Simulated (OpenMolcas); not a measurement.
# Ir²⁺ among point charges: CASSCF and CASPT2 levels and susceptibility, part 2 of 2

How does a field of 6 point charges split the states of Ir²⁺, and what χT follows?

OpenMolcas 26.06; ANO-RCC-VDZP, DKH2, active space 7 electrons in 5 orbitals (5d), orbitals: per spin and parity. Surroundings: 6 point charges of -1.7 e arranged as a trigonal prism (D3h), 2.05 Å from the ion, with a polar angle of 57.4° against the regular 49.1°.

## 6. CASPT2: IPEA 0.25, imaginary shift 0.1 (closed shells correlated: 4f 5s 5p)

a.inp

```
>>> COPY JOB001 $Project.JobIph
&CASPT2
Multistate=10 1 2 3 4 5 6 7 8 9 10
NoMult
Frozen=23
IPEA=0.25
Imaginary=0.1
MaxIter=60
WThr=0.0 0.3 0.05
PrWF=0.5
NoMix
>>> COPY JOB002 $Project.JobIph
&CASPT2
Multistate=40 1 2 3 4 5 6 7 8 9 10 11 12 13 14 15 16 17 18 19 20 21 22
23 24 25 26 27 28 29 30 31 32 33 34 35 36 37 38 39 40
NoMult
Frozen=23
IPEA=0.25
Imaginary=0.1
MaxIter=60
WThr=0.0 0.3 0.05
PrWF=0.5
NoMix
```

Standard output:

```text
Orbital specifications:
      -----------------------

      Symmetry species                           1
                                                 a
      Frozen orbitals                           23
      Inactive orbitals                         11
      Active orbitals                            5
      Secondary orbitals                        20
      Deleted orbitals                           0
      Number of basis functions                 59
Type of calculation                        SS-CASPT2
      Fock operator                              state-specific
      IPEA shift                                 0.25
      Real shift                                 0.00
      Imaginary shift                            0.10
      The input orbitals will be transformed to quasi-canonical
Reference energy:      -17815.1447729747
      E2 (Non-variational):      -0.3409161430
      Shift correction:          -0.0003331999
      E2 (Variational):          -0.3412493429
      Total energy:          -17815.4860223176
      Residual norm:              0.0000004698
      Reference weight:           0.92238
      Contributions to the CASPT2 correlation energy
      Active & Virtual Only:         -0.1211913682
      One Inactive Excited:          -0.1263402093
      Two Inactive Excited:          -0.0933845654
Reference energy:      -17815.1447729705
      E2 (Non-variational):      -0.3402416140
      Shift correction:          -0.0003165841
      E2 (Variational):          -0.3405581982
      Total energy:          -17815.4853311686
      Residual norm:              0.0000004452
      Reference weight:           0.92305
      Contributions to the CASPT2 correlation energy
      Active & Virtual Only:         -0.1208779346
      One Inactive Excited:          -0.1260415538
      Two Inactive Excited:          -0.0933221257
::    CASPT2 Root  1     Total energy: -17815.48602232
::    CASPT2 Root  2     Total energy: -17815.48533117
::    CASPT2 Root  3     Total energy: -17815.45422757
::    CASPT2 Root  4     Total energy: -17815.45424474
::    CASPT2 Root  5     Total energy: -17815.43646317
::    CASPT2 Root  6     Total energy: -17815.43602612
::    CASPT2 Root  7     Total energy: -17815.43265318
::    CASPT2 Root  8     Total energy: -17815.40806605
::    CASPT2 Root  9     Total energy: -17815.40791719
::    CASPT2 Root 10     Total energy: -17815.39591508
Orbital specifications:
      -----------------------

      Symmetry species                           1
                                                 a
      Frozen orbitals                           23
      Inactive orbitals                         11
      Active orbitals                            5
      Secondary orbitals                        20
      Deleted orbitals                           0
      Number of basis functions                 59
Type of calculation                        SS-CASPT2
      Fock operator                              state-specific
      IPEA shift                                 0.25
      Real shift                                 0.00
      Imaginary shift                            0.10
      The input orbitals will be transformed to quasi-canonical
Reference energy:      -17815.0772549896
      E2 (Non-variational):      -0.3496551163
      Shift correction:          -0.0004804639
      E2 (Variational):          -0.3501355802
      Total energy:          -17815.4273905697
      Residual norm:              0.0000001085
      Reference weight:           0.91498
      Contributions to the CASPT2 correlation energy
      Active & Virtual Only:         -0.1276270568
      One Inactive Excited:          -0.1272637678
      Two Inactive Excited:          -0.0947642918
Reference energy:      -17815.0772549482
      E2 (Non-variational):      -0.3495087204
      Shift correction:          -0.0004856553
      E2 (Variational):          -0.3499943756
      Total energy:          -17815.4272493238
      Residual norm:              0.0000001144
      Reference weight:           0.91519
      Contributions to the CASPT2 correlation energy
      Active & Virtual Only:         -0.1275506936
      One Inactive Excited:          -0.1272004846
      Two Inactive Excited:          -0.0947575422
::    CASPT2 Root  1     Total energy: -17815.42739057
::    CASPT2 Root  2     Total energy: -17815.42724932
::    CASPT2 Root  3     Total energy: -17815.43013463
::    CASPT2 Root  4     Total energy: -17815.43007694
::    CASPT2 Root  5     Total energy: -17815.42659829
::    CASPT2 Root  6     Total energy: -17815.42677539
::    CASPT2 Root  7     Total energy: -17815.42159814
::    CASPT2 Root  8     Total energy: -17815.41522405
::    CASPT2 Root  9     Total energy: -17815.40479666
::    CASPT2 Root 10     Total energy: -17815.40314999
::    CASPT2 Root 11     Total energy: -17815.40249999
::    CASPT2 Root 12     Total energy: -17815.40250454
::    CASPT2 Root 13     Total energy: -17815.39960199
::    CASPT2 Root 14     Total energy: -17815.39993690
::    CASPT2 Root 15     Total energy: -17815.39758402
::    CASPT2 Root 16     Total energy: -17815.39758816
::    CASPT2 Root 17     Total energy: -17815.38302560
::    CASPT2 Root 18     Total energy: -17815.38310846
::    CASPT2 Root 19     Total energy: -17815.37812296
::    CASPT2 Root 20     Total energy: -17815.37276687
::    CASPT2 Root 21     Total energy: -17815.37150648
::    CASPT2 Root 22     Total energy: -17815.36890543
::    CASPT2 Root 23     Total energy: -17815.36881156
::    CASPT2 Root 24     Total energy: -17815.36542036
::    CASPT2 Root 25     Total energy: -17815.35294135
::    CASPT2 Root 26     Total energy: -17815.35328156
::    CASPT2 Root 27     Total energy: -17815.33925296
::    CASPT2 Root 28     Total energy: -17815.33894582
::    CASPT2 Root 29     Total energy: -17815.34262656
::    CASPT2 Root 30     Total energy: -17815.34272126
```

This run: 12 s of run time, 1 thread of Arm Neoverse V1, shared host.

SS-CASPT2: lowest energy less the reference's lowest, -0.3409 hartree; reference weights 0.901 to 0.926.

Spin-free states, with their symmetry labels:

```
  state  degeneracy  E (cm-1)  free-ion L (%)
     4E           2         0         F (100)
     4E           2      6900          F (92)
    4A1           1     10801         F (100)
    4A2           1     10897         F (100)
    4A2           1     11637          F (89)
     2E           2     12196          G (50)
     2E           2     12808          G (70)
     2E           2     12947          G (70)
    2A1           1     14064          G (75)
    2A2           1     15463          P (53)
     4E           2     17050          P (92)
    2A2           1     17751          G (87)
    2A1           1     18113          G (87)
     2E           2     18255         H (100)
     2E           2     18854          H (57)
     2E           2     19334          D (55)
    4A2           1     19700          P (89)
     2E           2     22520          G (43)
    2A2           1     23605          H (54)
    2A1           1     24781          H (84)
    2A2           1     25057          H (84)
     2E           2     25639          H (51)
    2A1           1     26393          D (75)
doublet           2     29095          H (72)
```

With spin-orbit coupling:

```tsv
E (cm-1)	Degeneracy	2S+1	g
0	2	4	0.32 0.32 9.55
290	2	4	0.32 0.32 6.01
2220	2	4	0.00 0.00 2.56
4040	2	4	0.27 4.02 4.02
6720	2	4	0.00 0.00 11.02
8800	2	4	0.05 0.05 0.57
9330	2	4	0.00 0.00 3.46
11280	2	4	0.00 0.00 7.35
12420	2	4	0.85 0.85 1.27
13550	2	2	0.94 2.26 2.26
13880	2	4	0.00 0.00 4.49
13890	2	4	0.19 0.19 7.71
14880	2	2	0.00 0.00 2.96
15180	2	4	0.16 0.16 5.23
16480	2	2	1.36 3.45 3.45
16950	2	2	0.00 0.00 8.05
17300	2	2	0.00 0.00 0.70
18560	2	4	1.50 2.43 2.43
18930	2	2	0.11 0.11 5.03
19740	2	4	0.01 0.01 6.76
19780	2	4	0.00 0.00 2.06
20140	2	4	1.46 1.46 2.21
21070	2	2	0.12 0.12 6.77
21990	2	2	0.03 0.03 11.51
```

Powder χT (cm³ K/mol): 2.87 at 2 K, 2.89 at 5 K, 2.93 at 10 K, 3.00 at 20 K, 3.20 at 50 K, 3.50 at 100 K, 3.68 at 150 K, 3.77 at 200 K, 3.82 at 250 K, 3.85 at 300 K.

## 7. The methods side by side

A. CASSCF
B. SS-CASPT2, IPEA 0.25, imaginary shift 0.1 (closed shells correlated: 4f 5s 5p)

```
method  ground state  first state of that spin (cm-1)  first gap with spin-orbit (cm-1)  χT at 300 K
     A            4E                          4E 6149                             366.8         3.87
     B            4E                          4E 6900                             288.3         3.85
```

## 8. What came out

The summary covers parts 1 to 2.

| quantity | value |
| --- | --- |
| method | SS-CASPT2, IPEA 0.25, imaginary shift 0.1 (closed shells correlated: 4f 5s 5p) |
| spin-free ground state | 4E, 2-fold in its orbital part |
| first state of the same spin within the active space | 4E at 6900 cm⁻¹ |
| lowest level | 2-fold, g = 0.32, 0.32, 9.55 |
| next level | 288.3 cm⁻¹ |
| χT at 300 K | 3.85 cm³ K/mol |
| effective moment at 300 K | 5.55 μB |

Cost by method:

```
                                                 method  time of its own steps  time with the reference
                                              A. CASSCF                   13 s                     13 s
B. SS-CASPT2, IPEA 0.25, imaginary shift 0.1, +4f 5s 5p                   12 s                     25 s
```

Times are of one thread on a shared host.

**Reading.** The spin-free ground state (4E) comes to 100 % from free-ion F terms and keeps the highest spin of the shell. χT at 300 K is 3.85, against 1.88 cm³ K/mol for the spin alone, so orbital moment adds to it. An active space of the d shell alone favours high spin; real ions in strong fields can be low spin. CASPT2 does not keep the components of a term degenerate, and the means are used. The field of point charges can differ much from that of real complexes. With metal d orbitals alone active, the gaps between spin states are rough; where two lie within a few thousand cm-1, their order is open. Point charges carry no covalency, so the field is a model and not that of real ligands.
